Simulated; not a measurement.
**Ionisation energy and size from K to Co**

How do ionisation energy and radius run along this set of elements? Each needs two runs, the species and its ion; the difference of their energies is the Δ-SCF value.

Method: scalar-relativistic Kohn-Sham, r2SCAN, spin-unpolarised, spherical densities, finite nucleus. Code: a radial shooting solver on a logarithmic mesh, Libxc functionals.

### Step 1. What is computed

- species: K, Ca, Sc, Ti, V, Cr, Mn, Fe, Co
- runs: 18, each species and its next ion

### Step 2. K, [Ar] 4s1

Settings of this run:

```text
Z 19
configuration [Ar] 4s1
relativity scalar-relativistic
functional r2scan,r2scan
spin unpolarised
nucleus finite rms 3.4349 fm
c 137.035999084
```

### Step 3. K⁺, [Ar]

Changes since step 2:

```diff
@@ -1,3 +1,3 @@
 Z 19
-configuration [Ar] 4s1
+configuration [Ar]
 relativity scalar-relativistic
```

### Step 4. Ca, [Ar] 4s2

Settings of this run:

```text
Z 20
configuration [Ar] 4s2
relativity scalar-relativistic
functional r2scan,r2scan
spin unpolarised
nucleus finite rms 3.4776 fm
c 137.035999084
```

### Step 5. Ca⁺, [Ar] 4s1

Changes since step 4:

```diff
@@ -1,3 +1,3 @@
 Z 20
-configuration [Ar] 4s2
+configuration [Ar] 4s1
 relativity scalar-relativistic
```

### Step 6. Sc, [Ar] 3d1 4s2

Settings of this run:

```text
Z 21
configuration [Ar] 3d1 4s2
relativity scalar-relativistic
functional r2scan,r2scan
spin unpolarised
nucleus finite rms 3.5459 fm
c 137.035999084
```

### Step 7. Sc⁺, [Ar] 3d1 4s1

Changes since step 6:

```diff
@@ -1,3 +1,3 @@
 Z 21
-configuration [Ar] 3d1 4s2
+configuration [Ar] 3d1 4s1
 relativity scalar-relativistic
```

### Step 8. Ti, [Ar] 3d2 4s2

Settings of this run:

```text
Z 22
configuration [Ar] 3d2 4s2
relativity scalar-relativistic
functional r2scan,r2scan
spin unpolarised
nucleus finite rms 3.5921 fm
c 137.035999084
```

### Step 9. Ti⁺, [Ar] 3d2 4s1

Changes since step 8:

```diff
@@ -1,3 +1,3 @@
 Z 22
-configuration [Ar] 3d2 4s2
+configuration [Ar] 3d2 4s1
 relativity scalar-relativistic
```

### Step 10. V, [Ar] 3d3 4s2

Settings of this run:

```text
Z 23
configuration [Ar] 3d3 4s2
relativity scalar-relativistic
functional r2scan,r2scan
spin unpolarised
nucleus finite rms 3.6002 fm
c 137.035999084
```

### Step 11. V⁺, [Ar] 3d4

Changes since step 10:

```diff
@@ -1,3 +1,3 @@
 Z 23
-configuration [Ar] 3d3 4s2
+configuration [Ar] 3d4
 relativity scalar-relativistic
```

### Step 12. Cr, [Ar] 3d5 4s1

Settings of this run:

```text
Z 24
configuration [Ar] 3d5 4s1
relativity scalar-relativistic
functional r2scan,r2scan
spin unpolarised
nucleus finite rms 3.6452 fm
c 137.035999084
```

### Step 13. Cr⁺, [Ar] 3d5

Changes since step 12:

```diff
@@ -1,3 +1,3 @@
 Z 24
-configuration [Ar] 3d5 4s1
+configuration [Ar] 3d5
 relativity scalar-relativistic
```

### Step 14. Mn, [Ar] 3d5 4s2

Settings of this run:

```text
Z 25
configuration [Ar] 3d5 4s2
relativity scalar-relativistic
functional r2scan,r2scan
spin unpolarised
nucleus finite rms 3.7057 fm
c 137.035999084
```

### Step 15. Mn⁺, [Ar] 3d5 4s1

Changes since step 14:

```diff
@@ -1,3 +1,3 @@
 Z 25
-configuration [Ar] 3d5 4s2
+configuration [Ar] 3d5 4s1
 relativity scalar-relativistic
```

### Step 16. Fe, [Ar] 3d6 4s2

Settings of this run:

```text
Z 26
configuration [Ar] 3d6 4s2
relativity scalar-relativistic
functional r2scan,r2scan
spin unpolarised
nucleus finite rms 3.7377 fm
c 137.035999084
```

### Step 17. Fe⁺, [Ar] 3d6 4s1

Changes since step 16:

```diff
@@ -1,3 +1,3 @@
 Z 26
-configuration [Ar] 3d6 4s2
+configuration [Ar] 3d6 4s1
 relativity scalar-relativistic
```

### Step 18. Co, [Ar] 3d7 4s2

Settings of this run:

```text
Z 27
configuration [Ar] 3d7 4s2
relativity scalar-relativistic
functional r2scan,r2scan
spin unpolarised
nucleus finite rms 3.7875 fm
c 137.035999084
```

### Step 19. Co⁺, [Ar] 3d8

Changes since step 18:

```diff
@@ -1,3 +1,3 @@
 Z 27
-configuration [Ar] 3d7 4s2
+configuration [Ar] 3d8
 relativity scalar-relativistic
```

**Question.** What will these runs give? Wanted: for each run, species; configuration; Δ-SCF; NIST; −ε(HOMO); its level; widest level; its <r>.

As calculated:

| species | configuration | Δ-SCF (eV) | NIST (eV) | −ε(HOMO) (eV) | its level | widest level | its <r> (bohr) |
| --- | --- | --- | --- | --- | --- | --- | --- |
| K | [Ar] 4s1 | 3.981 | 4.341 (exp.) | 2.290 | 4s | 4s | 5.20 |
| Ca | [Ar] 4s2 | 6.307 | 6.113 (exp.) | 3.832 | 4s | 4s | 4.08 |
| Sc | [Ar] 3d1 4s2 | 6.951 | 6.561 (exp.) | 3.002 | 3d | 4s | 3.76 |
| Ti | [Ar] 3d2 4s2 | 7.425 | 6.828 (exp.) | 4.084 | 3d | 4s | 3.54 |
| V | [Ar] 3d3 4s2 | 7.181 | 6.746 (exp.) | 4.879 | 4s | 4s | 3.37 |
| Cr | [Ar] 3d5 4s1 | 6.639 | 6.767 (exp.) | 2.812 | 3d | 4s | 3.46 |
| Mn | [Ar] 3d5 4s2 | 8.517 | 7.434 (exp.) | 5.312 | 4s | 4s | 3.10 |
| Fe | [Ar] 3d6 4s2 | 8.832 | 7.902 (exp.) | 5.507 | 4s | 4s | 2.99 |
| Co | [Ar] 3d7 4s2 | 6.197 | 7.881 (exp.) | 5.693 | 4s | 4s | 2.89 |

**Reading.** Reference values: NIST Atomic Spectra Database, measured. By these runs, which need not match the measured order, Fe holds its electron most tightly (8.832 eV) and K least (3.981 eV); the widest outer orbital is the 4s of K. Against the measured or semi-empirical entries the Δ-SCF values err by +2.1 % on average (signed), at worst -21.4 % (Co). For Sc, Ti, Cr the highest level isn't the widest one, so −ε(HOMO) and <r> belong to different orbitals, and Δ-SCF follows the ion's typed configuration. Spin polarisation and multiplet splitting are left out, so open shells lie too high by an amount that depends on their filling.

**Sources of the measured values.**

From NIST Atomic Spectra Database: ionisation energy of K 4.34066 eV; ionisation energy of Ca 6.11316 eV; ionisation energy of Sc 6.56149 eV; ionisation energy of Ti 6.82812 eV; ionisation energy of V 6.74619 eV; ionisation energy of Cr 6.76651 eV; ionisation energy of Mn 7.43404 eV; ionisation energy of Fe 7.90247 eV.

Run times: 18 timed runs behind this took 0.07 to 0.13 s of wall time each (median 0.09 s), on one thread (processor not recorded).
